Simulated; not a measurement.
# SiRu: ab initio molecular dynamics

Aim: for SiRu, run short molecular dynamics at set temperatures.

Program: an electronic-structure code. Level of theory: DFT PBEsol, scalar-relativistic, plane waves, PAW. These are calculated values, not measurements.

## Step 1: The structure to begin with

The structure is cubic, space group Pm-3m (No. 221). The conventional cell has a = 2.916 Å, b = 2.916 Å, c = 2.916 Å, α = 90.00°, β = 90.00°, γ = 90.00°. Si (site symmetry m-3m) has 8 Ru at 2.53 Å as nearest neighbours. Around Ru (site symmetry m-3m) lie 8 Si at 2.53 Å.

As a file:

```xyz
2
Lattice="2.9161 0.0000 0.0000 0.0000 2.9161 0.0000 0.0000 0.0000 2.9161" Properties=species:S:1:pos:R:3 pbc="T T T"
Si    1.4581    1.4581    1.4581
Ru    0.0000    0.0000    0.0000
```

Source of the structure: the Materials Project (structure only).

## Step 2: Probe: one point at the start

input.yaml reads:

```yaml
crystal:
  lattice:
    - [2.91612407, 0.0, 0.0]
    - [0.0, 2.91612407, 0.0]
    - [0.0, 0.0, 2.91612407]
  atoms:
    - { symbol: Si, position: [0.5, 0.5, 0.5] }
    - { symbol: Ru, position: [0.0, 0.0, 0.0] }
basis:
  ecutwfc: 420
kpoints:
  mp_grid: { grid: [6, 6, 6] }
hamiltonian:
  xc: pbesol
scf:
  occupations: { method: gaussian, width: 0.1 }
output:
  forces: true
  stress: true
  eigenvalues: true
```

Started as:

```sh
$ dft run input.yaml --threads 4 --pin off --max-ram 5120MiB --backend cpu --events-out ev --progress --plain --runs-dir out
```

What it wrote:

```text
[... 31 lines left out ...]
SCF 1 converged in 6 iterations: F = -6439.439369 eV  dr2 = 2.25e-10
SCF converged after 6 iterations
Free energy (F): -6439.439369 eV
Harris-Foulkes:  -6439.439369 eV  (|F-HF|=1.13e-10)
Internal energy: -6439.436243 eV  (E = F + TS)
E sigma→0 (E₀):  -6439.437806 eV
Entropy (-TS):   -0.003125 eV (-1.563 meV/atom)
Fermi energy:    19.992022 eV
--- Per-component energies (eV) ---
  E_band       = -68.854977
  E_kinetic    = 563.016439
  E_local      = -1648.882775  (includes V_loc(G=0)·N_el)
  E_nonlocal   = 370.260392
  E_hartree    = 581.327313
  E_xc         = -247.702630
  E_vxc        = -290.225314  (∫ρ·V_xc dr)
  E_paw        = -3898.890253  (= ΣΔE_a)
  E_vpaw       = -225.677456  (= ΣTr[D̂ρ^β])
  E_aug_tail   = -0.000227  (compensation charges beyond the density's cutoff)
  E_ewald      = -2158.849359
  E_core_change = 0.284857  (= ΣΔE_core)
  E_smearing   = -0.003125  (= −TS)
  E_closure    = 0.000000  (closes the sum)
  Σ components = -6439.439369   (vs F -6439.439369, Δ=0.00e0)
--- Forces (eV/Å), atoms counted from 1 ---
  atom   1  Si    -0.00000000     0.00000000     0.00000000
  atom   2  Ru    -0.00000000     0.00000000     0.00000000
  max |Σ_I F_I| component: 1.60e-30 eV/Å
--- Stress (GPa, compression-positive) ---
       -1.230523       0.000000       0.000000
        0.000000      -1.230523       0.000000
        0.000000       0.000000      -1.230523
  P = ⅓ Tr σ = -1.2305 GPa (-12.305 kbar)
--- Band table (eV; the first three rows and the last of 20) ---
  k-point 0: bands = ["-53.3716", "-23.3249", "-23.3249", "-23.3249", "6.3238", "14.3152", "14.3152", "18.5877", "18.5877", "18.5877", "22.1784", "22.1784", "22.1784", "28.9392"]
  k-point 1: bands = ["-53.3659", "-23.3969", "-23.3186", "-23.3186", "6.8598", "14.2746", "14.5284", "17.7032", "17.7032", "18.6685", "20.7663", "23.4587", "23.4587", "27.7519"]
  k-point 2: bands = ["-53.3545", "-23.5387", "-23.3060", "-23.3060", "8.3521", "13.0837", "15.0122", "16.5823", "16.5823", "18.8362", "20.1602", "25.8125", "25.8563", "25.8563"]
  k-point 19: bands = ["-53.3050", "-23.5357", "-23.5357", "-23.5357", "12.3893", "12.3893", "12.3893", "16.3675", "20.2555", "20.2555", "22.2878", "22.2878", "22.2878", "25.9863"]
```

Wall time 0.71 s (4 threads of an x86-64 CPU, shared host); peak memory 0.32 GiB.

No relaxation comes first: the listed cell is the starting point.

## Step 3: Reference: the perfect supercell

input.yaml reads:

```yaml
crystal:
  lattice:
    - [0.0, 0.0, -5.83224814]
    - [0.0, -5.83224814, 0.0]
    - [-5.83224814, 0.0, 0.0]
  atoms:
    - { symbol: Si, position: [0.25, 0.25, 0.25] }
    - { symbol: Si, position: [0.75, 0.25, 0.25] }
    - { symbol: Si, position: [0.25, 0.75, 0.25] }
    - { symbol: Si, position: [0.75, 0.75, 0.25] }
    - { symbol: Si, position: [0.25, 0.25, 0.75] }
    - { symbol: Si, position: [0.75, 0.25, 0.75] }
    - { symbol: Si, position: [0.25, 0.75, 0.75] }
    - { symbol: Si, position: [0.75, 0.75, 0.75] }
    - { symbol: Ru, position: [0.5, 0.5, 0.5] }
    - { symbol: Ru, position: [0.0, 0.5, 0.5] }
    - { symbol: Ru, position: [0.5, 0.0, 0.5] }
    - { symbol: Ru, position: [0.0, 0.0, 0.5] }
    - { symbol: Ru, position: [0.5, 0.5, 0.0] }
    - { symbol: Ru, position: [0.0, 0.5, 0.0] }
    - { symbol: Ru, position: [0.5, 0.0, 0.0] }
    - { symbol: Ru, position: [0.0, 0.0, 0.0] }
  symmetry: { detect: false }
basis:
  ecutwfc: 420
kpoints:
  mp_grid: { grid: [2, 2, 2], shift: [0.5, 0.5, 0.5] }
hamiltonian:
  xc: pbesol
scf:
  occupations: { method: gaussian, width: 0.1 }
output:
  forces: true
  stress: true
  eigenvalues: true
```

Started as:

```sh
$ dft run input.yaml --threads 4 --pin off --max-ram 5120MiB --backend cpu --events-out ev --progress --plain --runs-dir out
```

What it wrote:

```text
Warning: RAYON_NUM_THREADS=4 ignored (pool sized by the plan → 4); use --threads N
Engine: dft, x86_64-unknown-linux-gnu
Pseudopotentials: kind: paw
Pseudopotential: Si, paw, valence charge 4, recommended cutoff 420 eV (normal), Si.paw
Pseudopotential: Ru, paw, valence charge 16, recommended cutoff 420 eV (normal), Ru.paw
Functional definition: PBEsol
  exchange = pbesol_x
  correlation = pbesol_c
Crystal: 16 atoms, lattice volume = 198.385 Å³
Basis set: ecut = 420 eV, 3887 PW (Γ), exchange–correlation on 80×80×80 points (8 copies of the dense FFT grid, shifted against one another)
Bands: 96, of which v1, the nominal top of the filled ones, is band 80 counted from 1 (79 counted from 0)
Symmetry: 1 space group operations
k-points: 4 of 8 (time reversal used)
Non-local potential: Si, projectors of the file, l = 0: 2, l = 1: 2, l = 2: 2
Non-local potential: Ru, projectors of the file, l = 0: 3, l = 1: 2, l = 2: 2, l = 3: 1
PAW form: soft (Blöchl's): semilocal exchange-correlation on the pseudo side does not see the compensation charge
PAW frozen core: Si, regenerated for the run's functional, and the local potential with it (the file was generated under x = pbe(κ = 0.804, μ = 0.2195149727645171), c = pbe(β = 0.06672455060314922))
PAW frozen core: Ru, regenerated for the run's functional, and the local potential with it (the file was generated under x = pbe(κ = 0.804, μ = 0.2195149727645171), c = pbe(β = 0.06672455060314922))
PAW one-centre angular grid: Si, 110 points (default); XC on 64 Gauss nodes
PAW one-centre angular grid: Ru, 590 points (default); XC on 64 Gauss nodes
Initial density: superposition of atomic densities (neutral atoms: chi_scale 0, normalization atom), corrected by the library's trained network
Initial wavefunctions: pseudopotential atomic-orbital guess
Functional: x = pbesol(κ = 0.804, μ = 0.12345679012345678), c = pbesol(β = 0.046)
SCF iter   1: F=—  HF=-51515.088561 eV  |F-HF|=—  |Δ(HF+E_count)|=         —  Δρ=1.32e-2  dr2=3.10e-1  ethr=1.77e-3  ⟨swp⟩=6.0  Hψ=1296  notcnv=0  defer=4
preconditioner: auto → Resta (q_TF=auto, 2.632 Å⁻¹)  ε∞=15.0  [insulator: Δε(μ)=0.445 eV  Ē_g=6.915 eV  σ=0.100 eV  W_gap=1.00  n_scr=56 (ndim 8)  ℏωp=25.8 eV  f_vac=0.000  D(μ)=0.25/eV (n_scr^D=0)  ε∞_Penn≈15.0]
SCF iter   2: F=—  HF=-51515.025102 eV  |F-HF|=—  |Δ(HF+E_count)|=   6.35e-2  Δρ=5.50e-3  dr2=4.05e-2  ethr=1.94e-4  ⟨swp⟩=1.0  Hψ=444  notcnv=0  defer=4
SCF iter   3: F=—  HF=-51515.015752 eV  |F-HF|=—  |Δ(HF+E_count)|=   9.35e-3  Δρ=1.24e-3  dr2=1.30e-3  ethr=2.53e-5  ⟨swp⟩=2.0  Hψ=492  notcnv=0
automatic band count: iteration 3 solves 93 bands in place of 96: the levels show a gap, and the empty bands left out lie too high to hold charge; the band table lists the bands solved (type scf.n_extra_bands for more)
SCF iter   4: F=—  HF=-51515.015555 eV  |F-HF|=—  |Δ(HF+E_count)|=   1.97e-4  Δρ=1.26e-4  dr2=1.49e-5  ethr=8.15e-7  ⟨swp⟩=2.2  Hψ=540  notcnv=0
SCF iter   5: F=—  HF=-51515.015931 eV  |F-HF|=—  |Δ(HF+E_count)|=   3.75e-4  Δρ=3.73e-5  dr2=1.26e-6  ethr=9.32e-9  ⟨swp⟩=2.2  Hψ=671  notcnv=0
SCF iter   6: F=-51515.015931 eV  HF=-51515.015931 eV  |F-HF|=3.08e-9  |Δ(HF+E_count)|=   7.13e-9  Δρ=2.77e-6  dr2=9.14e-9  ethr=6.25e-11  ⟨swp⟩=8.0  Hψ=1738  notcnv=0
SCF 1 converged in 6 iterations: F = -51515.015931 eV  dr2 = 9.14e-9
SCF converged after 6 iterations
Free energy (F): -51515.015931 eV
Harris-Foulkes:  -51515.015931 eV  (|F-HF|=3.08e-9)
Internal energy: -51515.013404 eV  (E = F + TS)
E sigma→0 (E₀):  -51515.014668 eV
Entropy (-TS):   -0.002526 eV (-0.158 meV/atom)
Fermi energy:    18.789749 eV
--- Per-component energies (eV) ---
  E_band       = -546.750411
  E_kinetic    = 4504.585334
  E_local      = -13192.628762  (includes V_loc(G=0)·N_el)
  E_nonlocal   = 2959.579250
  E_hartree    = 4654.180294
  E_xc         = -1980.472285
  E_vxc        = -2320.604960  (∫ρ·V_xc dr)
  E_paw        = -31191.739398  (= ΣΔE_a)
  E_vpaw       = -1806.029935  (= ΣTr[D̂ρ^β])
  E_aug_tail   = -0.001821  (compensation charges beyond the density's cutoff)
  E_ewald      = -17270.794869
  E_core_change = 2.278853  (= ΣΔE_core)
  E_smearing   = -0.002526  (= −TS)
  E_closure    = -0.000000  (closes the sum)
  Σ components = -51515.015931   (vs F -51515.015931, Δ=0.00e0)
--- Forces (eV/Å), atoms counted from 1 ---
  atom   1  Si    -0.00000035    -0.00000015     0.00000029
  atom   2  Si    -0.00000005     0.00000007    -0.00000031
  atom   3  Si    -0.00000025     0.00000009     0.00000034
  atom   4  Si    -0.00000022    -0.00000006    -0.00000040
  atom   5  Si     0.00000023    -0.00000011     0.00000039
  atom   6  Si     0.00000006     0.00000006    -0.00000053
  atom   7  Si     0.00000004     0.00000011     0.00000026
  atom   8  Si     0.00000016     0.00000001    -0.00000042
  atom   9  Ru     0.00000007     0.00000012     0.00000003
  atom  10  Ru    -0.00000015     0.00000017    -0.00000005
  atom  11  Ru    -0.00000012    -0.00000005    -0.00000009
  atom  12  Ru     0.00000002     0.00000019     0.00000006
  atom  13  Ru    -0.00000010     0.00000005    -0.00000023
  atom  14  Ru     0.00000003     0.00000012     0.00000006
  atom  15  Ru     0.00000014    -0.00000002    -0.00000016
  atom  16  Ru    -0.00000005     0.00000015    -0.00000010
  max |Σ_I F_I| component: 8.67e-7 eV/Å
--- Stress (GPa, compression-positive) ---
       -2.360285       0.000003      -0.000001
        0.000003      -2.360287       0.000000
       -0.000001       0.000000      -2.360289
  P = ⅓ Tr σ = -2.3603 GPa (-23.603 kbar)
--- Band table (eV) ---
  k-point 0: bands = ["-53.3193", "-53.3033", "-53.3033", "-53.3033", "-53.2877", "-53.2877", "-53.2877", "-53.2722", "-23.5166", "-23.5166", "-23.5166", "-23.4925", "-23.4925", "-23.4925", "-23.4889", "-23.4889", "-23.4888", "-23.4698", "-23.4657", "-23.4657", "-23.3224", "-23.3167", "-23.3167", "-23.3007", "-23.3007", "-23.3007", "-23.2979", "-23.2979", "-23.2979", "-23.2804", "-23.2804", "-23.2804", "7.1892", "9.1830", "9.1830", "9.1830", "10.0685", "10.0686", "10.0686", "11.1827", "12.8986", "12.8986", "12.8986", "13.0124", "13.0124", "13.6302", "13.6302", "13.6302", "14.5603", "14.5603", "14.5603", "14.5822", "14.5822", "15.1662", "15.1662", "15.1662", "16.0117", "16.0117", "16.0117", "16.0261", "16.0261", "16.0261", "16.7997", "16.7997", "16.7997", "17.1970", "17.4463", "17.4463", "17.4463", "17.6580", "17.6580", "17.6580", "17.7390", "17.7390", "18.0998", "18.0998", "18.0998", "18.5002", "18.5002", "18.5944", "18.9848", "20.6065", "20.6065", "20.6065", "20.6701", "20.6701", "20.6701", "22.2903", "22.2903", "22.2903", "22.4410", "22.4410", "22.8165"]
  k-point 1: bands = ["-53.3193", "-53.3033", "-53.3033", "-53.3033", "-53.2877", "-53.2877", "-53.2877", "-53.2722", "-23.5166", "-23.5166", "-23.5166", "-23.4925", "-23.4925", "-23.4925", "-23.4889", "-23.4889", "-23.4889", "-23.4698", "-23.4657", "-23.4657", "-23.3224", "-23.3167", "-23.3167", "-23.3007", "-23.3007", "-23.3007", "-23.2979", "-23.2979", "-23.2979", "-23.2804", "-23.2804", "-23.2804", "7.1892", "9.1830", "9.1830", "9.1830", "10.0685", "10.0686", "10.0686", "11.1827", "12.8986", "12.8986", "12.8986", "13.0124", "13.0124", "13.6302", "13.6302", "13.6302", "14.5603", "14.5603", "14.5603", "14.5822", "14.5822", "15.1662", "15.1662", "15.1662", "16.0117", "16.0117", "16.0117", "16.0261", "16.0261", "16.0261", "16.7997", "16.7997", "16.7997", "17.1970", "17.4463", "17.4463", "17.4463", "17.6580", "17.6580", "17.6580", "17.7390", "17.7390", "18.0998", "18.0998", "18.0998", "18.5002", "18.5002", "18.5944", "18.9848", "20.6065", "20.6065", "20.6065", "20.6701", "20.6701", "20.6701", "22.2903", "22.2903", "22.2903", "22.4410", "22.4410", "22.8165"]
  k-point 2: bands = ["-53.3193", "-53.3033", "-53.3033", "-53.3033", "-53.2877", "-53.2877", "-53.2877", "-53.2722", "-23.5166", "-23.5166", "-23.5166", "-23.4925", "-23.4925", "-23.4925", "-23.4889", "-23.4889", "-23.4889", "-23.4698", "-23.4657", "-23.4657", "-23.3224", "-23.3167", "-23.3167", "-23.3007", "-23.3007", "-23.3007", "-23.2979", "-23.2979", "-23.2979", "-23.2804", "-23.2804", "-23.2804", "7.1892", "9.1830", "9.1830", "9.1830", "10.0685", "10.0686", "10.0686", "11.1827", "12.8986", "12.8986", "12.8986", "13.0124", "13.0124", "13.6302", "13.6302", "13.6302", "14.5603", "14.5603", "14.5603", "14.5822", "14.5822", "15.1662", "15.1662", "15.1662", "16.0117", "16.0117", "16.0117", "16.0261", "16.0261", "16.0261", "16.7997", "16.7997", "16.7997", "17.1970", "17.4463", "17.4463", "17.4463", "17.6580", "17.6580", "17.6580", "17.7390", "17.7390", "18.0998", "18.0998", "18.0998", "18.5002", "18.5002", "18.5944", "18.9848", "20.6065", "20.6065", "20.6065", "20.6701", "20.6701", "20.6701", "22.2903", "22.2903", "22.2903", "22.4410", "22.4410", "22.8165"]
  k-point 3: bands = ["-53.3193", "-53.3033", "-53.3033", "-53.3033", "-53.2877", "-53.2877", "-53.2877", "-53.2722", "-23.5166", "-23.5166", "-23.5166", "-23.4925", "-23.4925", "-23.4925", "-23.4889", "-23.4889", "-23.4888", "-23.4698", "-23.4657", "-23.4657", "-23.3224", "-23.3167", "-23.3167", "-23.3007", "-23.3007", "-23.3007", "-23.2979", "-23.2979", "-23.2979", "-23.2804", "-23.2804", "-23.2804", "7.1892", "9.1830", "9.1830", "9.1830", "10.0685", "10.0685", "10.0686", "11.1827", "12.8986", "12.8986", "12.8986", "13.0124", "13.0124", "13.6302", "13.6302", "13.6302", "14.5603", "14.5603", "14.5603", "14.5822", "14.5822", "15.1662", "15.1662", "15.1662", "16.0117", "16.0117", "16.0117", "16.0261", "16.0261", "16.0261", "16.7997", "16.7997", "16.7997", "17.1970", "17.4463", "17.4463", "17.4463", "17.6580", "17.6580", "17.6580", "17.7390", "17.7390", "18.0998", "18.0998", "18.0998", "18.5002", "18.5002", "18.5944", "18.9848", "20.6065", "20.6065", "20.6065", "20.6701", "20.6701", "20.6701", "22.2903", "22.2903", "22.2903", "22.4410", "22.4410", "22.8165"]
```

Wall time 2.6 s (4 threads of an x86-64 CPU, shared host); peak memory 0.64 GiB.

## Step 4: The perfect supercell under the smearing of the next run

input.yaml, as its differences from that of step 3:

```diff
@@ -22,3 +22,2 @@
     - { symbol: Ru, position: [0.0, 0.0, 0.0] }
-  symmetry: { detect: false }
 basis:
@@ -30,3 +29,3 @@
 scf:
-  occupations: { method: gaussian, width: 0.1 }
+  occupations: { method: fermi_dirac, width: 0.05 }
 output:
```

Started as:

```sh
$ dft run input.yaml --threads 4 --pin off --max-ram 5120MiB --backend cpu --events-out ev --progress --plain --runs-dir out
```

What it wrote:

```text
[... 32 lines left out ...]
SCF 1 converged in 6 iterations: F = -51515.020242 eV  dr2 = 9.19e-9
SCF converged after 6 iterations
Free energy (F): -51515.020242 eV
Harris-Foulkes:  -51515.020242 eV  (|F-HF|=2.98e-9)
Internal energy: -51514.997066 eV  (E = F + TS)
E sigma→0 (E₀):  -51515.008654 eV
Entropy (-TS):   -0.023175 eV (-1.448 meV/atom)
Fermi energy:    18.796789 eV
--- Per-component energies (eV) ---
  E_band       = -546.597593
  E_kinetic    = 4504.672424
  E_local      = -13192.903974  (includes V_loc(G=0)·N_el)
  E_nonlocal   = 2959.668020
  E_hartree    = 4654.331463
  E_xc         = -1980.496773
  E_vxc        = -2320.631987  (∫ρ·V_xc dr)
  E_paw        = -31191.750390  (= ΣΔE_a)
  E_vpaw       = -1806.052536  (= ΣTr[D̂ρ^β])
  E_aug_tail   = -0.001821  (compensation charges beyond the density's cutoff)
  E_ewald      = -17270.794869
  E_core_change = 2.278853  (= ΣΔE_core)
  E_smearing   = -0.023175  (= −TS)
  E_closure    = 0.000000  (closes the sum)
  Σ components = -51515.020242   (vs F -51515.020242, Δ=0.00e0)
--- Forces (eV/Å), atoms counted from 1 ---
  atom   1  Si     0.00000000    -0.00000000    -0.00000000
  atom   2  Si     0.00000000     0.00000000     0.00000000
  atom   3  Si     0.00000000     0.00000000     0.00000000
  atom   4  Si     0.00000000    -0.00000000     0.00000000
  atom   5  Si    -0.00000000    -0.00000000    -0.00000000
  atom   6  Si     0.00000000    -0.00000000    -0.00000000
  atom   7  Si     0.00000000    -0.00000000    -0.00000000
  atom   8  Si     0.00000000    -0.00000000     0.00000000
  atom   9  Ru    -0.00000000     0.00000000    -0.00000000
  atom  10  Ru    -0.00000000    -0.00000000     0.00000000
  atom  11  Ru    -0.00000000     0.00000000    -0.00000000
  atom  12  Ru    -0.00000000     0.00000000     0.00000000
  atom  13  Ru    -0.00000000     0.00000000     0.00000000
  atom  14  Ru    -0.00000000     0.00000000    -0.00000000
  atom  15  Ru    -0.00000000     0.00000000     0.00000000
  atom  16  Ru    -0.00000000    -0.00000000    -0.00000000
  max |Σ_I F_I| component: 1.69e-26 eV/Å
--- Stress (GPa, compression-positive) ---
       -2.322908      -0.000000       0.000000
        0.000000      -2.322908      -0.000000
       -0.000000      -0.000000      -2.322908
  P = ⅓ Tr σ = -2.3229 GPa (-23.229 kbar)
--- Band table (eV) ---
  k-point 0: bands = ["-53.3178", "-53.3018", "-53.3018", "-53.3018", "-53.2862", "-53.2862", "-53.2862", "-53.2707", "-23.5152", "-23.5152", "-23.5152", "-23.4911", "-23.4911", "-23.4911", "-23.4875", "-23.4875", "-23.4875", "-23.4684", "-23.4643", "-23.4643", "-23.3210", "-23.3153", "-23.3153", "-23.2993", "-23.2993", "-23.2993", "-23.2965", "-23.2965", "-23.2965", "-23.2790", "-23.2790", "-23.2790", "7.1892", "9.1830", "9.1830", "9.1830", "10.0687", "10.0687", "10.0687", "11.1829", "12.8988", "12.8988", "12.8988", "13.0128", "13.0128", "13.6304", "13.6304", "13.6304", "14.5605", "14.5605", "14.5605", "14.5826", "14.5826", "15.1667", "15.1667", "15.1667", "16.0124", "16.0124", "16.0124", "16.0267", "16.0267", "16.0267", "16.8004", "16.8004", "16.8004", "17.1977", "17.4470", "17.4470", "17.4470", "17.6588", "17.6588", "17.6588", "17.7399", "17.7399", "18.1008", "18.1008", "18.1008", "18.5008", "18.5008", "18.5945", "18.9853", "20.6072", "20.6072", "20.6072", "20.6709", "20.6709", "20.6709", "22.2909", "22.2909", "22.2909", "22.4413", "22.4413", "22.8169"]
```

Wall time 1.2 s (4 threads of an x86-64 CPU, shared host); peak memory 0.45 GiB.

[end of part 1 of 2]
